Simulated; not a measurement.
# PbS: candidate structures, part 2 of 3

Which of 3 starting structures gives the lowest energy for PbS? Each is relaxed alike.

DFT PBE, scalar-relativistic, plane waves, PAW.

## Step 6: The relaxation (candidate B)

input.yaml

```yaml
crystal:
  lattice:
    - [2.079952695, -5.991296865, 0.0]
    - [2.079952695, 5.991296865, 0.0]
    - [0.0, 0.0, 4.27932094]
  atoms:
    - { symbol: Pb, position: [0.86943665, 0.13056335, 0.75] }
    - { symbol: Pb, position: [0.13056335, 0.86943665, 0.25] }
    - { symbol: S, position: [0.64520291, 0.35479709, 0.75] }
    - { symbol: S, position: [0.35479709, 0.64520291, 0.25] }
basis:
  ecutwfc: 420
kpoints:
  mp_grid: { grid: [8, 8, 6] }
hamiltonian:
  xc: pbe
scf:
  occupations: { method: gaussian, width: 0.02 }
output:
  forces: true
  stress: true
  eigenvalues: true
relax:
  adjacent_minimum: "off"
  f_tol: 0.01
  max_steps: 80
  cell: { stress_tol: 0.05 }
```

Started as:

```bash
dft run input.yaml --threads 1 --pin off --max-ram 2560MiB --backend cpu --events-out ev --progress --plain --runs-dir out
```

Log:

```text
Warning: RAYON_NUM_THREADS=1 ignored (pool sized by the plan → 1); use --threads N
Engine: dft, aarch64-unknown-linux-gnu
Pseudopotentials: kind: paw
Pseudopotential: Pb, paw, valence charge 14, recommended cutoff 420 eV (normal), Pb.paw
Pseudopotential: S, paw, valence charge 6, recommended cutoff 420 eV (normal), S.paw
Functional definition: PBE
  parameter kappa = 0.804
  parameter beta = 0.06672455060314922
  exchange = pbe_x(kappa = kappa, mu = beta*pi^2/3)
  correlation = pbe_c(beta = beta)
Crystal: 4 atoms, lattice volume = 106.654 Å³
Basis set: ecut = 420 eV, 2077 PW (Γ), exchange–correlation on 90×90×60 points (8 copies of the dense FFT grid, shifted against one another)
Bands: 24, of which v1, the nominal top of the filled ones, is band 20 counted from 1 (19 counted from 0)
Symmetry: 8 space group operations
Space group: Cmcm (ITA 63), of the structure as read, at distance tolerance 4.7e-5 Å
k-points: 84 of 384
Non-local potential: Pb, projectors of the file, l = 0: 2, l = 1: 2, l = 2: 2, l = 3: 2
Non-local potential: S, projectors of the file, l = 0: 2, l = 1: 2, l = 2: 2
PAW form: soft (Blöchl's): semilocal exchange-correlation on the pseudo side does not see the compensation charge
PAW one-centre angular grid: Pb, 590 points (default); XC on 64 Gauss nodes
PAW one-centre angular grid: S, 110 points (default); XC on 64 Gauss nodes
Initial density: superposition of atomic densities (neutral atoms: chi_scale 0, normalization atom), corrected by the library's trained network
Initial wavefunctions: pseudopotential atomic-orbital guess
Functional: x = pbe(κ = 0.804, μ = 0.2195149727645171), c = pbe(β = 0.06672455060314922)
SCF iter   1: F=—  HF=-25618.982400 eV  |F-HF|=—  |Δ(HF+E_count)|=         —  Δρ=9.42e-4  dr2=8.99e-4  ethr=1.77e-3  ⟨swp⟩=7.3  Hψ=10279  notcnv=0
preconditioner: auto → Resta (q_TF=auto, 2.317 Å⁻¹)  ε∞=3.6  [insulator: Δε(μ)=1.226 eV  Ē_g=13.973 eV  σ=0.020 eV  W_gap=1.00  n_scr=26 (ndim 8)  ℏωp=22.7 eV  f_vac=0.000  D(μ)=0.00/eV (n_scr^D=0)  ε∞_Penn≈3.6]
SCF iter   2: F=—  HF=-25618.980416 eV  |F-HF|=—  |Δ(HF+E_count)|=   1.98e-3  Δρ=5.73e-4  dr2=3.86e-4  ethr=2.25e-6  ⟨swp⟩=2.1  Hψ=4559  notcnv=0
SCF iter   3: F=—  HF=-25618.980602 eV  |F-HF|=—  |Δ(HF+E_count)|=   1.86e-4  Δρ=2.51e-4  dr2=6.29e-5  ethr=9.66e-7  ⟨swp⟩=2.0  Hψ=3705  notcnv=0
SCF iter   4: F=—  HF=-25618.980538 eV  |F-HF|=—  |Δ(HF+E_count)|=   6.38e-5  Δρ=1.15e-4  dr2=1.27e-5  ethr=1.57e-7  ⟨swp⟩=2.4  Hψ=3739  notcnv=0
SCF iter   5: F=—  HF=-25618.980538 eV  |F-HF|=—  |Δ(HF+E_count)|=   3.75e-7  Δρ=2.00e-5  dr2=5.29e-7  ethr=3.17e-8  ⟨swp⟩=2.1  Hψ=3614  notcnv=0
SCF iter   6: F=—  HF=-25618.980538 eV  |F-HF|=—  |Δ(HF+E_count)|=   2.78e-7  Δρ=1.33e-5  dr2=1.85e-7  ethr=2.50e-10  ⟨swp⟩=7.0  Hψ=10589  notcnv=0
SCF iter   7: F=-25618.980538 eV  HF=-25618.980538 eV  |F-HF|=8.37e-9  |Δ(HF+E_count)|=   4.68e-8  Δρ=3.47e-6  dr2=1.08e-8  ethr=2.50e-10  ⟨swp⟩=4.7  Hψ=7498  notcnv=0
SCF 1 converged in 7 iterations: F = -25618.980538 eV  dr2 = 1.08e-8
relax step   1: F+E_penalty+E_count = -25618.98053800 eV  Δ(F+E_penalty+E_count) = +0.000e0 eV  max|allowed force component| = 1.034e-1 eV/Å  Δτ_max = 0.0000 Å  P = +1.068 GPa  Ω = 106.654 Å³  (7 SCF iters, dr2 threshold 1.00e-7 eV, accepted)
Crystal: 4 atoms, lattice volume = 111.072 Å³
Basis set: ecut = 420 eV, 2141 PW (Γ), exchange–correlation on 90×90×60 points (8 copies of the dense FFT grid, shifted against one another)
Initial density: handed on by an earlier stage of this run
Initial wavefunctions: those handed on with the density
iter 1 solved again at ethr=5.44e-6 eV; its pass at ethr=3.10e-3 eV (dr2=2.18e-3 eV) is discarded
SCF iter   1: F=—  HF=-25618.987745 eV  |F-HF|=—  |Δ(HF+E_count)|=         —  Δρ=1.57e-3  dr2=2.25e-3  ethr=5.44e-6  ⟨swp⟩=2.8  Hψ=15088  notcnv=0
preconditioner: auto → Resta (q_TF=auto, 2.301 Å⁻¹)  ε∞=3.6  [insulator: Δε(μ)=1.375 eV  Ē_g=13.902 eV  σ=0.020 eV  W_gap=1.00  n_scr=26 (ndim 8)  ℏωp=22.3 eV  f_vac=0.000  D(μ)=0.00/eV (n_scr^D=0)  ε∞_Penn≈3.6]
SCF iter   2: F=—  HF=-25618.987611 eV  |F-HF|=—  |Δ(HF+E_count)|=   1.34e-4  Δρ=8.81e-4  dr2=7.14e-4  ethr=5.44e-6  ⟨swp⟩=1.8  Hψ=3191  notcnv=0
SCF iter   3: F=—  HF=-25618.987664 eV  |F-HF|=—  |Δ(HF+E_count)|=   5.26e-5  Δρ=1.38e-4  dr2=3.32e-5  ethr=1.78e-6  ⟨swp⟩=2.3  Hψ=2706  notcnv=0
SCF iter   4: F=—  HF=-25618.987651 eV  |F-HF|=—  |Δ(HF+E_count)|=   1.26e-5  Δρ=4.77e-5  dr2=2.99e-6  ethr=8.30e-8  ⟨swp⟩=2.7  Hψ=3360  notcnv=0
SCF iter   5: F=-25618.987654 eV  HF=-25618.987654 eV  |F-HF|=3.91e-8  |Δ(HF+E_count)|=   2.88e-6  Δρ=1.32e-5  dr2=3.09e-7  ethr=1.00e-9  ⟨swp⟩=7.1  Hψ=10006  notcnv=0
SCF 2 converged in 5 iterations: F = -25618.987654 eV  dr2 = 3.09e-7
relax step   2: F+E_penalty+E_count = -25618.98765417 eV  Δ(F+E_penalty+E_count) = -7.116e-3 eV  max|allowed force component| = 4.357e-2 eV/Å  Δτ_max = 0.0357 Å  P = -0.513 GPa  Ω = 111.072 Å³  energy of the carried Pulay correction = -4.298e-4 eV  (5 SCF iters, dr2 threshold 4.00e-7 eV, accepted)
Crystal: 4 atoms, lattice volume = 110.114 Å³
Basis set: ecut = 420 eV, 2137 PW (Γ), exchange–correlation on 90×90×60 points (8 copies of the dense FFT grid, shifted against one another)
iter 1 solved again at ethr=1.37e-6 eV; its pass at ethr=3.10e-3 eV (dr2=5.49e-4 eV) is discarded
SCF iter   1: F=—  HF=-25618.990263 eV  |F-HF|=—  |Δ(HF+E_count)|=         —  Δρ=3.87e-4  dr2=2.44e-4  ethr=1.37e-6  ⟨swp⟩=3.0  Hψ=13164  notcnv=0
preconditioner: auto → Resta (q_TF=auto, 2.305 Å⁻¹)  ε∞=3.6  [insulator: Δε(μ)=1.306 eV  Ē_g=13.922 eV  σ=0.020 eV  W_gap=1.00  n_scr=26 (ndim 8)  ℏωp=22.4 eV  f_vac=0.000  D(μ)=0.00/eV (n_scr^D=0)  ε∞_Penn≈3.6]
SCF iter   2: F=—  HF=-25618.990211 eV  |F-HF|=—  |Δ(HF+E_count)|=   5.18e-5  Δρ=2.28e-4  dr2=7.46e-5  ethr=6.09e-7  ⟨swp⟩=1.8  Hψ=2181  notcnv=0
SCF iter   3: F=—  HF=-25618.990207 eV  |F-HF|=—  |Δ(HF+E_count)|=   3.90e-6  Δρ=4.02e-5  dr2=4.80e-6  ethr=1.86e-7  ⟨swp⟩=2.3  Hψ=2708  notcnv=0
SCF iter   4: F=-25618.990208 eV  HF=-25618.990207 eV  |F-HF|=2.73e-7  |Δ(HF+E_count)|=   4.21e-7  Δρ=1.45e-5  dr2=2.58e-7  ethr=1.00e-9  ⟨swp⟩=4.9  Hψ=9941  notcnv=0
SCF 3 converged in 4 iterations: F = -25618.990208 eV  dr2 = 2.58e-7
relax step   3: F+E_penalty+E_count = -25618.99020763 eV  Δ(F+E_penalty+E_count) = -2.553e-3 eV  max|allowed force component| = 8.876e-3 eV/Å  Δτ_max = 0.0109 Å  P = -0.008 GPa  Ω = 110.114 Å³  energy of the carried Pulay correction = -3.381e-4 eV  (4 SCF iters, dr2 threshold 4.00e-7 eV, accepted)
Crystal: 4 atoms, lattice volume = 110.126 Å³
iter 1 solved again at ethr=1.87e-7 eV; its pass at ethr=3.10e-3 eV (dr2=7.47e-5 eV) is discarded
SCF iter   1: F=—  HF=-25618.990327 eV  |F-HF|=—  |Δ(HF+E_count)|=         —  Δρ=1.77e-4  dr2=5.32e-5  ethr=1.87e-7  ⟨swp⟩=2.9  Hψ=12568  notcnv=0
preconditioner: auto → Resta (q_TF=auto, 2.305 Å⁻¹)  ε∞=3.6  [insulator: Δε(μ)=1.284 eV  Ē_g=13.920 eV  σ=0.020 eV  W_gap=1.00  n_scr=26 (ndim 8)  ℏωp=22.4 eV  f_vac=0.000  D(μ)=0.00/eV (n_scr^D=0)  ε∞_Penn≈3.6]
SCF iter   2: F=—  HF=-25618.990292 eV  |F-HF|=—  |Δ(HF+E_count)|=   3.46e-5  Δρ=1.05e-4  dr2=1.45e-5  ethr=1.33e-7  ⟨swp⟩=2.0  Hψ=2436  notcnv=0
SCF iter   3: F=—  HF=-25618.990291 eV  |F-HF|=—  |Δ(HF+E_count)|=   1.60e-6  Δρ=1.87e-5  dr2=9.59e-7  ethr=3.63e-8  ⟨swp⟩=2.1  Hψ=2489  notcnv=0
SCF iter   4: F=—  HF=-25618.990291 eV  |F-HF|=—  |Δ(HF+E_count)|=   2.28e-8  Δρ=6.23e-6  dr2=5.50e-8  ethr=2.40e-9  ⟨swp⟩=2.1  Hψ=3680  notcnv=0
SCF iter   5: F=-25618.990291 eV  HF=-25618.990291 eV  |F-HF|=4.15e-9  |Δ(HF+E_count)|=   4.78e-8  Δρ=2.10e-6  dr2=4.58e-9  ethr=4.41e-11  ⟨swp⟩=5.8  Hψ=8885  notcnv=0
SCF 4 converged in 5 iterations: F = -25618.990291 eV  dr2 = 4.58e-9
relax step   4: F+E_penalty+E_count = -25618.99029090 eV  Δ(F+E_penalty+E_count) = -8.327e-5 eV  max|allowed force component| = 4.197e-3 eV/Å  Δτ_max = 0.0052 Å  P = -0.001 GPa  Ω = 110.126 Å³  energy of the carried Pulay correction = -3.392e-4 eV  (5 SCF iters, dr2 threshold 1.76e-8 eV, accepted)
Initial wavefunctions: pseudopotential atomic-orbital guess (no wavefunctions were taken with the density)
iter 1 solved again at ethr=2.28e-7 eV; its pass at ethr=3.10e-3 eV (dr2=9.14e-5 eV) is discarded
SCF iter   1: F=—  HF=-25618.990663 eV  |F-HF|=—  |Δ(HF+E_count)|=         —  Δρ=4.44e-5  dr2=3.79e-7  ethr=2.28e-7  ⟨swp⟩=3.4  Hψ=16159  notcnv=0
preconditioner: auto → Resta (q_TF=auto, 2.305 Å⁻¹)  ε∞=3.6  [insulator: Δε(μ)=1.283 eV  Ē_g=13.920 eV  σ=0.020 eV  W_gap=1.00  n_scr=26 (ndim 8)  ℏωp=22.4 eV  f_vac=0.000  D(μ)=0.00/eV (n_scr^D=0)  ε∞_Penn≈3.6]
SCF iter   2: F=—  HF=-25618.990641 eV  |F-HF|=—  |Δ(HF+E_count)|=   2.21e-5  Δρ=2.21e-5  dr2=8.16e-8  ethr=9.47e-10  ⟨swp⟩=2.4  Hψ=3756  notcnv=0
SCF iter   3: F=—  HF=-25618.990642 eV  |F-HF|=—  |Δ(HF+E_count)|=   1.65e-6  Δρ=3.18e-6  dr2=2.64e-9  ethr=2.04e-10  ⟨swp⟩=2.1  Hψ=3322  notcnv=0
SCF iter   4: F=—  HF=-25618.990642 eV  |F-HF|=—  |Δ(HF+E_count)|=   2.39e-8  Δρ=2.35e-7  dr2=9.03e-11  ethr=6.60e-12  ⟨swp⟩=2.9  Hψ=3610  notcnv=0
SCF iter   5: F=-25618.990642 eV  HF=-25618.990642 eV  |F-HF|=3.27e-11  |Δ(HF+E_count)|=  4.00e-11  Δρ=9.29e-8  dr2=1.37e-11  ethr=1.00e-12  ⟨swp⟩=5.5  Hψ=7916  notcnv=0
SCF 5 converged in 5 iterations: F = -25618.990642 eV  dr2 = 1.37e-11
relax step   5: F+E_penalty+E_count = -25618.99064234 eV  Δ(F+E_penalty+E_count) = -3.514e-4 eV  max|allowed force component| = 4.214e-3 eV/Å  Δτ_max = 0.0000 Å  P = -0.001 GPa  Ω = 110.126 Å³  stress off target by 3.32e-2 GPa  SCF on the basis re-selected at this cell (its energy is not comparable with the rows above)  (5 SCF iters)
basis re-selected at this cell: Δ(F+E_penalty+E_count) = -3.514e-4 eV, ΔP = -0.000 GPa vs the last step (what re-selecting the basis moved, of the pressure what is left beyond the Pulay correction that the steps carried, after the strain that the cell walked since its last selection, with what the two solves' SCF thresholds leave and, on support functions, any second-order correction that the steps lacked; it is no measure of the basis error at this ecutwfc). This SCF's stress stands 3.32e-2 GPa from its target on what of the cell is left free (relax.cell.stress_tol is 5.00e-2 GPa) and its largest allowed force component is 4.21e-3 eV/Å (relax.f_tol is 1.00e-2 eV/Å): within both
SCF converged after 5 iterations
Free energy (F): -25618.990642 eV
Harris-Foulkes:  -25618.990642 eV  (|F-HF|=3.27e-11)
Internal energy: -25618.990642 eV  (E = F + TS)
E sigma→0 (E₀):  -25618.990642 eV
Fermi energy:    7.656362 eV
--- Per-component energies (eV) ---
  E_band       = -139.122135
  E_kinetic    = 786.133883
  E_local      = -2588.413045  (includes V_loc(G=0)·N_el)
  E_nonlocal   = 757.159694
  E_hartree    = 1009.355416
  E_xc         = -635.596629
  E_vxc        = -439.148293  (∫ρ·V_xc dr)
  E_paw        = -22008.455911  (= ΣΔE_a)
  E_vpaw       = -673.565305  (= ΣTr[D̂ρ^β])
  E_aug_tail   = 0.000102  (compensation charges beyond the density's cutoff)
  E_ewald      = -2939.174152
  E_smearing   = -0.000000  (= −TS)
  E_closure    = 0.000000  (closes the sum)
  Σ components = -25618.990642   (vs F -25618.990642, Δ=0.00e0)
--- Forces (eV/Å), atoms counted from 1 ---
  atom   1  Pb     0.00000000     0.00248652     0.00000000
  atom   2  Pb     0.00000000    -0.00248652    -0.00000000
  atom   3  S      0.00000000     0.00421417    -0.00000000
  atom   4  S      0.00000000    -0.00421417     0.00000000
  max |Σ_I F_I| component: 8.67e-19 eV/Å
--- Stress (GPa, compression-positive) ---
       -0.009881       0.000000       0.000000
        0.000000       0.033211      -0.000000
        0.000000      -0.000000      -0.026518
  P = ⅓ Tr σ = -0.0011 GPa (-0.011 kbar)
--- Band table (eV; the first three rows and the last of 84) ---
  k-point 0: bands = ["-9.2949", "-9.2042", "-9.2019", "-9.1924", "-9.1693", "-9.1616", "-9.1508", "-9.1507", "-9.1317", "-9.1003", "-5.7258", "-4.0695", "0.2993", "1.2328", "3.0543", "4.2903", "4.7619", "5.5024", "5.6533", "6.6243", "11.6839", "11.8354", "11.9824", "12.6597"]
  k-point 1: bands = ["-9.2798", "-9.2046", "-9.1998", "-9.1848", "-9.1705", "-9.1670", "-9.1638", "-9.1391", "-9.1284", "-9.1092", "-5.5754", "-4.0706", "-0.0771", "0.8530", "3.2288", "4.6897", "4.9616", "5.6653", "6.0017", "6.4615", "11.1427", "11.2720", "11.3727", "11.8151"]
  k-point 2: bands = ["-9.2481", "-9.2095", "-9.1883", "-9.1851", "-9.1835", "-9.1677", "-9.1561", "-9.1314", "-9.1306", "-9.1256", "-5.1571", "-4.1901", "-0.5933", "0.0766", "3.7530", "5.1104", "5.4847", "6.0066", "6.3484", "6.7221", "9.6183", "9.8323", "10.1619", "10.8034"]
  k-point 83: bands = ["-9.2315", "-9.2315", "-9.1814", "-9.1814", "-9.1687", "-9.1687", "-9.1363", "-9.1363", "-9.1353", "-9.1353", "-4.5555", "-4.5555", "-0.8739", "-0.8739", "5.8496", "5.8496", "5.9306", "5.9306", "6.6802", "6.6802", "8.7214", "8.7214", "10.2411", "10.2411"]
--- Relaxed structure (4 steps of the walk, 4 accepted, 1 SCFs on fresh bases) ---
  F+E_penalty+E_count = -25618.99064234 eV   max|allowed force component| = 4.214e-3 eV/Å   (the final SCF, on the basis selected at the relaxed cell)
  cell:  # Å, volume = 110.1255 Å³
    - [2.096223044204732, -6.112958686541624, 0.0]
    - [2.096223044204732, 6.112958686541624, 0.0]
    - [0.0, 0.0, 4.297035592125605]
  atoms:
    - { symbol: Pb, position: [0.8669099467755695, 0.13309005322443046, 0.75] }
    - { symbol: Pb, position: [0.13309005322443046, 0.8669099467755695, 0.25] }
    - { symbol: S, position: [0.64547634221848, 0.35452365778151995, 0.75] }
    - { symbol: S, position: [0.35452365778151995, 0.64547634221848, 0.25] }
```

It took 68 s on 1 thread of Arm Neoverse V2, shared host; peak memory 0.48 GiB.

Relaxation path:

| step | energy from step 1 (eV/cell) | largest force component (eV/Å) | pressure (GPa) | volume (Å³) |
| --- | --- | --- | --- | --- |
| 1 | 0.0000 | 0.1034 | 1.07 | 106.65 |
| 2 | -0.0071 | 0.0436 | -0.51 | 111.07 |
| 3 | -0.0097 | 0.0089 | -0.01 | 110.11 |
| 4 | -0.0098 | 0.0042 | 0.00 | 110.13 |
| 5 | -0.0101 | 0.0042 | 0.00 | 110.13 |

Step 1 is the start. Step 5 repeats the geometry before it on a plane-wave basis chosen anew for that cell, so its energy need not be comparable with the rows above.

Lengths and angles in the start's conventional setting:

|  | before | after | change |
| --- | --- | --- | --- |
| a (Å) | 4.160 | 4.192 | +0.8 % |
| b (Å) | 11.983 | 12.226 | +2.0 % |
| c (Å) | 4.279 | 4.297 | +0.4 % |
| volume (Å³/atom) | 26.66 | 27.53 | +3.3 % |
| shortest distance (Å) | 2.687 | 2.707 | +0.8 % |
| space group (0.01 Å) | Cmcm | Cmcm | same |

The run keeps the 8 symmetry operations of the start, so it could not have lowered the symmetry.

## Step 7: Variant: mp_grid.shift [0.5, 0.5, 0.5]

input.yaml

```yaml
crystal:
  lattice:
    - [2.0962230442, -6.1129586865, 0.0]
    - [2.0962230442, 6.1129586865, 0.0]
    - [0.0, 0.0, 4.2970355921]
  atoms:
    - { symbol: Pb, position: [0.8669099468, 0.1330900532, 0.75] }
    - { symbol: Pb, position: [0.1330900532, 0.8669099468, 0.25] }
    - { symbol: S, position: [0.6454763422, 0.3545236578, 0.75] }
    - { symbol: S, position: [0.3545236578, 0.6454763422, 0.25] }
basis:
  ecutwfc: 420
kpoints:
  mp_grid: { grid: [8, 8, 6], shift: [0.5, 0.5, 0.5] }
hamiltonian:
  xc: pbe
scf:
  occupations: { method: gaussian, width: 0.02 }
output:
  forces: true
  eigenvalues: true
  stress: true
```

Started as:

```bash
dft run input.yaml --threads 1 --pin off --max-ram 2560MiB --backend cpu --events-out ev --progress --plain --runs-dir out
```

Log, cut to the lines that bear on the results:

```text
Warning: RAYON_NUM_THREADS=1 ignored (pool sized by the plan → 1); use --threads N
[...]
[... 4 set-up lines as earlier in the session ...]
[...]
Crystal: 4 atoms, lattice volume = 110.126 Å³
[...]
  atom   1  Pb     0.00000000    -0.00106900     0.00000000
  atom   2  Pb     0.00000000     0.00106900     0.00000000
  atom   3  S      0.00000000    -0.00084148     0.00000000
  atom   4  S      0.00000000     0.00084148     0.00000000
[...]
--- Stress (GPa, compression-positive) ---
        0.014603       0.000000       0.000000
        0.000000      -0.001068       0.000000
        0.000000       0.000000      -0.001451
  P = ⅓ Tr σ = 0.0040 GPa (0.040 kbar)
--- Band table (eV; the first three rows and the last of 60) ---
[... band rows left out ...]
[...]
```

Run time: 8.8 s. Hardware: 1 thread of Arm Neoverse V2, shared host; peak memory 0.42 GiB.

| run | ending | energy change | pressure (GPa) | gap (eV) | force (eV/Å) | cycles | time |
| --- | --- | --- | --- | --- | --- | --- | --- |
| step 6 | converged | 0 | 0.0 | 1.28 | 0.00 | - | 68 s |
| variant | converged | +0.5 meV/atom | 0.0 | 1.25 | 0.00 | 6 | 8.8 s |

Changing the k-point mesh moves the energy by +0.5 meV/atom, and the gap on the mesh goes from 1.28 to 1.25 eV. Sampling errors of the energy have no fixed sign. A gap read on a mesh depends on which points the mesh holds, and a coarse mesh shifts the density too.

## Step 8: Candidate C: structure listed in a database for this formula (C2/m, No. 12)

It takes space group C2/m (No. 12, monoclinic). Conventional cell: a = 5.968 Å, b = 5.966 Å, c = 11.222 Å, α = 90.00°, β = 95.62°, γ = 90.00°. Around Pb (site symmetry m) lie 5 S at 2.66 to 2.99 Å. Around S (site symmetry m) lie 5 Pb at 2.66 to 2.99 Å.

```
CELL_PARAMETERS angstrom
2.98386 -2.98289 0.00000
2.98386 2.98289 0.00000
-1.09868 0.00000 11.16784
ATOMIC_POSITIONS crystal
Pb 0.22637 0.22637 0.37221
Pb 0.77363 0.77363 0.62779
S 0.72951 0.72951 0.38973
S 0.27049 0.27049 0.61027
```

## Step 9: A first look at the start (candidate C)

input.yaml

```yaml
crystal:
  lattice:
    - [2.9838607981, -2.98289387, 0.0]
    - [2.9838607981, 2.98289387, 0.0]
    - [-1.0986781904, 0.0, 11.1678408944]
  atoms:
    - { symbol: Pb, position: [0.22636538, 0.22636538, 0.37221101] }
    - { symbol: Pb, position: [0.77363462, 0.77363462, 0.62778899] }
    - { symbol: S, position: [0.72951205, 0.72951205, 0.38973238] }
    - { symbol: S, position: [0.27048795, 0.27048795, 0.61026762] }
basis:
  ecutwfc: 420
kpoints:
  mp_grid: { grid: [4, 4, 2] }
hamiltonian:
  xc: pbe
scf:
  occupations: { method: gaussian, width: 0.1 }
  lower_state_search: "off"
output:
  forces: true
  stress: true
  eigenvalues: true
```

Started as:

```bash
dft run input.yaml --threads 1 --pin off --max-ram 2560MiB --backend cpu --events-out ev --progress --plain --runs-dir out
```

Log, cut to the lines that bear on the results:

```text
Warning: RAYON_NUM_THREADS=1 ignored (pool sized by the plan → 1); use --threads N
[...]
[... 4 set-up lines as earlier in the session ...]
[...]
Crystal: 4 atoms, lattice volume = 198.800 Å³
[...]
  atom   1  Pb     0.00012271     0.00000000    -0.11599545
  atom   2  Pb    -0.00012271    -0.00000000     0.11599545
  atom   3  S      0.00270592     0.00000000    -0.13153806
  atom   4  S     -0.00270592    -0.00000000     0.13153806
[...]
--- Stress (GPa, compression-positive) ---
        0.422938       0.000000      -0.005295
        0.000000       0.442788      -0.000000
       -0.005295      -0.000000       0.526544
  P = ⅓ Tr σ = 0.4641 GPa (4.641 kbar)
--- Band table (eV; the first three rows and the last of 14) ---
[... band rows left out ...]
[...]
```

It took 3.5 s on 1 thread of Arm Neoverse V2, shared host; peak memory 0.4 GiB.

The probe gives pressure 0.5 GPa, largest force 0.13 eV/Å, gap on this mesh 2.05 eV. The gap decides the next run's mesh: 6×6×4 points and a smearing of 0.02 eV.

[end of part 2 of 3]
